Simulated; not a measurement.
**CH₄BBr: a few dozen steps of dynamics**

What does CH₄BBr do in its first 25 fs at constant energy, with the temperature set to 500 K?

Program: an electronic-structure code, Gaussian basis. Level of theory: r2SCAN/def2-SVP. These are calculated values, not measurements.

### 1 The relaxed structure

The structure was relaxed beforehand with PBE0-D4 in a triple-zeta def2 set.

SMILES `BCBr`, 7 atoms, charge 0, spin multiplicity 1.

Atoms are counted from 1 here; the program's logs count them from 0.

Bond lengths: B1–C2 1.554 Å, B1–H4 1.193 Å, B1–H5 1.193 Å, C2–Br3 1.988 Å, C2–H6 1.086 Å, C2–H7 1.086 Å. Angles: C2–B1–H4 119.2°, C2–B1–H5 119.2°, H4–B1–H5 121.5°, B1–C2–Br3 80.8°, B1–C2–H6 120.9°, B1–C2–H7 120.9°, Br3–C2–H6 106.3°, Br3–C2–H7 106.3°, H6–C2–H7 113.1°.

### 2 The run

Contents of in.yaml:

```yaml
crystal:
  periodic: [false, false, false]
  atoms:
    - {symbol: B, position_ang: [-0.184023, -0.828543, -0.190752]}
    - {symbol: C, position_ang: [0.467742, 0.492169, 0.306263]}
    - {symbol: Br, position_ang: [-1.146742, 1.245585, -0.575055]}
    - {symbol: H, position_ang: [0.120779, -1.262164, -1.259975]}
    - {symbol: H, position_ang: [-0.929548, -1.417841, 0.531112]}
    - {symbol: H, position_ang: [1.323372, 0.919044, -0.207627]}
    - {symbol: H, position_ang: [0.409719, 0.783648, 1.350334]}
basis:
  gaussian: {orbitals: def2-SVP}
hamiltonian: {xc: {name: r2SCAN}}
md: {timestep: 0.5 fs, n_steps: 50, ensemble: nve, temperature: 500, initial_velocities: maxwell_boltzmann, seed: 285}
```

On the command line:

```bash
$ dft run in.yaml --threads 2 --pin off --events-out ev --progress --plain --max-ram 4352MiB
```

The log of the run:

```text
Functional definition: r2SCAN
  name "r2SCAN"
  cite "Furness, Kaplan, Ning, Perdew & Sun, J. Phys. Chem. Lett. 11, 8208 (2020) doi:10.1021/acs.jpclett.0c02405"
  cite "Furness, Kaplan, Ning, Perdew & Sun, J. Phys. Chem. Lett. 11, 9248 (2020) doi:10.1021/acs.jpclett.0c03077"
  parent r2scan
  parameter k0 = 0.174
  parameter k1 = 0.065
  parameter a1 = 4.9479
  exchange = r2scan_x(k0 = k0, k1 = k1, a1 = a1)
  correlation = r2scan_c
889 factors; their error is unknown
mean field evaluation 1: about -71806.0664 eV, gradient 4.9e1 eV
mean field evaluation 2: about -71795.9939 eV, gradient 7.5e1 eV
mean field evaluation 4: about -71813.0195 eV, gradient 2.7e0 eV
mean field evaluation 8: about -71813.0413 eV, gradient 2.5e-2 eV
mean field evaluation 16: about -71812.9712 eV, gradient 7.3e-6 eV
mean field -71812.97124070 eV, -2639.0780165155 hartree, gradient 7.5e-6 eV, S^2 0.000000; 0 other end points of the search recorded, 0 dependent functions left out
the calculation of the forces begins
reference -71812.97124868 eV, -2639.0780168087 hartree; 25, 25 occupied and 55, 55 virtual orbitals, 889 factors
md step     0: t =     0.00 fs  T =   500.0 K  F+E_penalty+E_count = -71812.97124070 eV  E_kin = 0.323150 eV  conserved = -71812.64809070 eV  (26 SCF iters)
these checks for a lower state are left out or cut short: starts, cluster_reference, orbital_swaps, neighbouring_geometries, increment
889 factors; their error is unknown
mean field -71812.97236189 eV, -2639.0780577184 hartree, gradient 5.8e-6 eV, S^2 0.000000; 0 other end points of the search recorded, 0 dependent functions left out
the calculation of the forces begins
reference -71812.97236988 eV, -2639.0780580122 hartree; 25, 25 occupied and 55, 55 virtual orbitals, 889 factors
md step     1: t =     0.50 fs  T =   501.7 K  F+E_penalty+E_count = -71812.97236189 eV  E_kin = 0.324219 eV  conserved = -71812.64814308 eV  (30 SCF iters)
these checks for a lower state are left out or cut short: starts, cluster_reference, orbital_swaps, neighbouring_geometries, increment
889 factors; their error is unknown
mean field -71812.96593197 eV, -2639.0778214232 hartree, gradient 5.7e-6 eV, S^2 0.000000; 0 other end points of the search recorded, 0 dependent functions left out
the calculation of the forces begins
reference -71812.96593998 eV, -2639.0778217175 hartree; 25, 25 occupied and 55, 55 virtual orbitals, 889 factors
md step     2: t =     1.00 fs  T =   491.8 K  F+E_penalty+E_count = -71812.96593197 eV  E_kin = 0.317825 eV  conserved = -71812.64810675 eV  (30 SCF iters)
[... from here on, the SCF cycles and remarks between the steps are left out ...]
md step     3: t =     1.50 fs  T =   471.2 K  F+E_penalty+E_count = -71812.95253869 eV  E_kin = 0.304534 eV  conserved = -71812.64800450 eV  (30 SCF iters)
md step     4: t =     2.00 fs  T =   442.5 K  F+E_penalty+E_count = -71812.93382779 eV  E_kin = 0.285959 eV  conserved = -71812.64786916 eV  (30 SCF iters)
md step     5: t =     2.50 fs  T =   408.9 K  F+E_penalty+E_count = -71812.91199258 eV  E_kin = 0.264262 eV  conserved = -71812.64773103 eV  (30 SCF iters)
md step     6: t =     3.00 fs  T =   373.9 K  F+E_penalty+E_count = -71812.88928256 eV  E_kin = 0.241668 eV  conserved = -71812.64761409 eV  (30 SCF iters)
md step     7: t =     3.50 fs  T =   340.5 K  F+E_penalty+E_count = -71812.86760825 eV  E_kin = 0.220073 eV  conserved = -71812.64753546 eV  (30 SCF iters)
md step     8: t =     4.00 fs  T =   310.6 K  F+E_penalty+E_count = -71812.84825566 eV  E_kin = 0.200750 eV  conserved = -71812.64750612 eV  (30 SCF iters)
md step     9: t =     4.50 fs  T =   285.0 K  F+E_penalty+E_count = -71812.83171288 eV  E_kin = 0.184184 eV  conserved = -71812.64752849 eV  (30 SCF iters)
md step    10: t =     5.00 fs  T =   263.1 K  F+E_penalty+E_count = -71812.81764091 eV  E_kin = 0.170047 eV  conserved = -71812.64759416 eV  (31 SCF iters)
md step    11: t =     5.50 fs  T =   243.5 K  F+E_penalty+E_count = -71812.80503251 eV  E_kin = 0.157353 eV  conserved = -71812.64767963 eV  (30 SCF iters)
md step    12: t =     6.00 fs  T =   224.1 K  F+E_penalty+E_count = -71812.79259626 eV  E_kin = 0.144847 eV  conserved = -71812.64774924 eV  (31 SCF iters)
md step    13: t =     6.50 fs  T =   203.6 K  F+E_penalty+E_count = -71812.77932012 eV  E_kin = 0.131555 eV  conserved = -71812.64776477 eV  (31 SCF iters)
md step    14: t =     7.00 fs  T =   181.6 K  F+E_penalty+E_count = -71812.76505418 eV  E_kin = 0.117351 eV  conserved = -71812.64770322 eV  (30 SCF iters)
md step    15: t =     7.50 fs  T =   159.8 K  F+E_penalty+E_count = -71812.75083731 eV  E_kin = 0.103261 eV  conserved = -71812.64757587 eV  (29 SCF iters)
md step    16: t =     8.00 fs  T =   141.2 K  F+E_penalty+E_count = -71812.73869277 eV  E_kin = 0.091259 eV  conserved = -71812.64743342 eV  (29 SCF iters)
md step    17: t =     8.50 fs  T =   129.2 K  F+E_penalty+E_count = -71812.73083703 eV  E_kin = 0.083492 eV  conserved = -71812.64734511 eV  (26 SCF iters)
md step    18: t =     9.00 fs  T =   125.8 K  F+E_penalty+E_count = -71812.72863053 eV  E_kin = 0.081272 eV  conserved = -71812.64735830 eV  (29 SCF iters)
md step    19: t =     9.50 fs  T =   130.6 K  F+E_penalty+E_count = -71812.73187039 eV  E_kin = 0.084403 eV  conserved = -71812.64746712 eV  (29 SCF iters)
md step    20: t =    10.00 fs  T =   141.2 K  F+E_penalty+E_count = -71812.73887861 eV  E_kin = 0.091261 eV  conserved = -71812.64761715 eV  (29 SCF iters)
md step    21: t =    10.50 fs  T =   154.1 K  F+E_penalty+E_count = -71812.74731815 eV  E_kin = 0.099576 eV  conserved = -71812.64774183 eV  (29 SCF iters)
md step    22: t =    11.00 fs  T =   166.2 K  F+E_penalty+E_count = -71812.75520477 eV  E_kin = 0.107405 eV  conserved = -71812.64780026 eV  (29 SCF iters)
md step    23: t =    11.50 fs  T =   176.0 K  F+E_penalty+E_count = -71812.76155382 eV  E_kin = 0.113764 eV  conserved = -71812.64779002 eV  (30 SCF iters)
md step    24: t =    12.00 fs  T =   183.7 K  F+E_penalty+E_count = -71812.76645090 eV  E_kin = 0.118715 eV  conserved = -71812.64773556 eV  (30 SCF iters)
md step    25: t =    12.50 fs  T =   190.4 K  F+E_penalty+E_count = -71812.77070043 eV  E_kin = 0.123032 eV  conserved = -71812.64766831 eV  (31 SCF iters)
md step    26: t =    13.00 fs  T =   197.6 K  F+E_penalty+E_count = -71812.77534426 eV  E_kin = 0.127731 eV  conserved = -71812.64761286 eV  (31 SCF iters)
md step    27: t =    13.50 fs  T =   206.8 K  F+E_penalty+E_count = -71812.78126476 eV  E_kin = 0.133681 eV  conserved = -71812.64758354 eV  (31 SCF iters)
md step    28: t =    14.00 fs  T =   218.7 K  F+E_penalty+E_count = -71812.78893923 eV  E_kin = 0.141352 eV  conserved = -71812.64758687 eV  (31 SCF iters)
md step    29: t =    14.50 fs  T =   233.2 K  F+E_penalty+E_count = -71812.79832117 eV  E_kin = 0.150697 eV  conserved = -71812.64762446 eV  (31 SCF iters)
md step    30: t =    15.00 fs  T =   249.3 K  F+E_penalty+E_count = -71812.80880998 eV  E_kin = 0.161117 eV  conserved = -71812.64769333 eV  (31 SCF iters)
md step    31: t =    15.50 fs  T =   265.4 K  F+E_penalty+E_count = -71812.81930427 eV  E_kin = 0.171520 eV  conserved = -71812.64778386 eV  (30 SCF iters)
md step    32: t =    16.00 fs  T =   279.3 K  F+E_penalty+E_count = -71812.82836781 eV  E_kin = 0.180491 eV  conserved = -71812.64787702 eV  (30 SCF iters)
md step    33: t =    16.50 fs  T =   288.7 K  F+E_penalty+E_count = -71812.83454081 eV  E_kin = 0.186596 eV  conserved = -71812.64794509 eV  (30 SCF iters)
md step    34: t =    17.00 fs  T =   292.2 K  F+E_penalty+E_count = -71812.83678095 eV  E_kin = 0.188823 eV  conserved = -71812.64795794 eV  (30 SCF iters)
md step    35: t =    17.50 fs  T =   289.4 K  F+E_penalty+E_count = -71812.83492167 eV  E_kin = 0.187024 eV  conserved = -71812.64789738 eV  (27 SCF iters)
md step    36: t =    18.00 fs  T =   281.8 K  F+E_penalty+E_count = -71812.82993185 eV  E_kin = 0.182159 eV  conserved = -71812.64777257 eV  (29 SCF iters)
md step    37: t =    18.50 fs  T =   272.5 K  F+E_penalty+E_count = -71812.82374929 eV  E_kin = 0.176123 eV  conserved = -71812.64762652 eV  (29 SCF iters)
md step    38: t =    19.00 fs  T =   264.7 K  F+E_penalty+E_count = -71812.81861365 eV  E_kin = 0.171094 eV  conserved = -71812.64751994 eV  (29 SCF iters)
md step    39: t =    19.50 fs  T =   260.9 K  F+E_penalty+E_count = -71812.81614316 eV  E_kin = 0.168645 eV  conserved = -71812.64749862 eV  (29 SCF iters)
md step    40: t =    20.00 fs  T =   261.6 K  F+E_penalty+E_count = -71812.81664620 eV  E_kin = 0.169081 eV  conserved = -71812.64756474 eV  (29 SCF iters)
md step    41: t =    20.50 fs  T =   265.2 K  F+E_penalty+E_count = -71812.81908243 eV  E_kin = 0.171405 eV  conserved = -71812.64767719 eV  (30 SCF iters)
md step    42: t =    21.00 fs  T =   269.1 K  F+E_penalty+E_count = -71812.82167272 eV  E_kin = 0.173893 eV  conserved = -71812.64777999 eV  (30 SCF iters)
md step    43: t =    21.50 fs  T =   270.6 K  F+E_penalty+E_count = -71812.82274874 eV  E_kin = 0.174915 eV  conserved = -71812.64783415 eV  (30 SCF iters)
md step    44: t =    22.00 fs  T =   268.5 K  F+E_penalty+E_count = -71812.82137093 eV  E_kin = 0.173541 eV  conserved = -71812.64783012 eV  (30 SCF iters)
md step    45: t =    22.50 fs  T =   262.6 K  F+E_penalty+E_count = -71812.81751314 eV  E_kin = 0.169734 eV  conserved = -71812.64777946 eV  (30 SCF iters)
md step    46: t =    23.00 fs  T =   254.1 K  F+E_penalty+E_count = -71812.81191413 eV  E_kin = 0.164214 eV  conserved = -71812.64770060 eV  (30 SCF iters)
md step    47: t =    23.50 fs  T =   244.8 K  F+E_penalty+E_count = -71812.80579930 eV  E_kin = 0.158189 eV  conserved = -71812.64761066 eV  (30 SCF iters)
md step    48: t =    24.00 fs  T =   236.8 K  F+E_penalty+E_count = -71812.80059976 eV  E_kin = 0.153074 eV  conserved = -71812.64752532 eV  (30 SCF iters)
md step    49: t =    24.50 fs  T =   232.4 K  F+E_penalty+E_count = -71812.79768682 eV  E_kin = 0.150226 eV  conserved = -71812.64746059 eV  (30 SCF iters)
these checks for a lower state are left out or cut short: starts, cluster_reference, orbital_swaps, neighbouring_geometries, increment
889 factors; their error is unknown
mean field -71812.79810526 eV, -2639.0716539055 hartree, gradient 6.4e-6 eV, S^2 0.000000; 0 other end points of the search recorded, 0 dependent functions left out
the calculation of the forces begins
reference -71812.79811335 eV, -2639.0716542027 hartree; 25, 25 occupied and 55, 55 virtual orbitals, 889 factors
889 factors; their error is unknown
mean field evaluation 416: about -71812.7981 eV, gradient 2.3e-2 eV
mean field -71812.79810526 eV, -2639.0716539055 hartree, gradient 7.7e-6 eV, S^2 0.000000; 1 other end points of the search recorded, 0 dependent functions left out
the calculation of the forces begins
reference -71812.79811335 eV, -2639.0716542027 hartree; 25, 25 occupied and 55, 55 virtual orbitals, 889 factors
md step    50: t =    25.00 fs  T =   233.1 K  F+E_penalty+E_count = -71812.79810526 eV  E_kin = 0.150673 eV  conserved = -71812.64743188 eV  (27 SCF iters)
Total energy: -71812.79811335 eV, -2639.0716542027 hartree
Atom 0 at    -0.150878    -0.902368    -0.160589 Å, force     0.611179     0.991222    -0.431240 eV/Å
Atom 1 at     0.532771     0.438171     0.329376 Å, force    -0.519359     1.519144    -0.123660 eV/Å
Atom 2 at    -1.161591     1.262757    -0.582611 Å, force     0.313420    -0.535887     0.255370 eV/Å
Atom 3 at     0.144876    -1.266195    -1.256690 Å, force     0.079257    -0.218428    -0.284739 eV/Å
Atom 4 at    -0.892548    -1.540464     0.507352 Å, force    -0.229524    -0.087193     0.465953 eV/Å
Atom 5 at     1.312123     1.067273    -0.195008 Å, force    -0.394148    -1.197435     0.336288 eV/Å
Atom 6 at     0.406597     0.835990     1.358256 Å, force     0.139176    -0.471422    -0.217973 eV/Å
Dipole moment:     0.246529     0.166674     0.173019 e Å
```

Wall time 38 s (2 threads of AMD EPYC 9R45, shared host).

### 3 The trajectory

One row in 4; energies are counted from the first frame:

```csv
time (fs),T (K),potential (meV),conserved (meV),C2–Br3 (Å)
0.0,500,0.0,0.00,1.988
2.0,442,37.4,0.22,1.993
4.0,311,123.0,0.59,2.001
6.0,224,178.6,0.34,2.012
8.0,141,232.5,0.66,2.027
10.0,141,232.4,0.47,2.041
12.0,184,204.8,0.35,2.055
14.0,219,182.3,0.50,2.069
16.0,279,142.9,0.21,2.082
18.0,282,141.3,0.32,2.093
20.0,262,154.6,0.53,2.100
22.0,269,149.9,0.26,2.101
24.0,237,170.6,0.57,2.097
```

Positions (Å) and forces (eV/Å) at 25.0 fs:

```xyz
7

B    -0.151   -0.902   -0.161    0.611    0.991   -0.431
C     0.533    0.438    0.329   -0.519    1.519   -0.124
Br   -1.162    1.263   -0.583    0.313   -0.536    0.255
H     0.145   -1.266   -1.257    0.079   -0.218   -0.285
H    -0.893   -1.540    0.507   -0.230   -0.087    0.466
H     1.312    1.067   -0.195   -0.394   -1.197    0.336
H     0.407    0.836    1.358    0.139   -0.471   -0.218
```

### 4 What came out

| quantity | value |
| --- | --- |
| length | 50 steps of 0.5 fs |
| temperature, first and last frame | 500, 233 K |
| temperature, second half | mean 253 K, from 190 to 292 K |
| swing of the potential | 244 meV |
| largest change of the conserved energy | 0.75 meV |
| range of C2–Br3 | 1.988 to 2.101 Å |

The temperature starts at 500 K and ranges from 126 to 502 K; in so small a system it swings widely. The conserved energy moves by 0.75 meV, 0.3 % of the potential's swing, so the step is short enough for this stretch. C2–Br3 swings most, by 0.11 Å; no bond breaks. A run of 25 fs gives no averages.
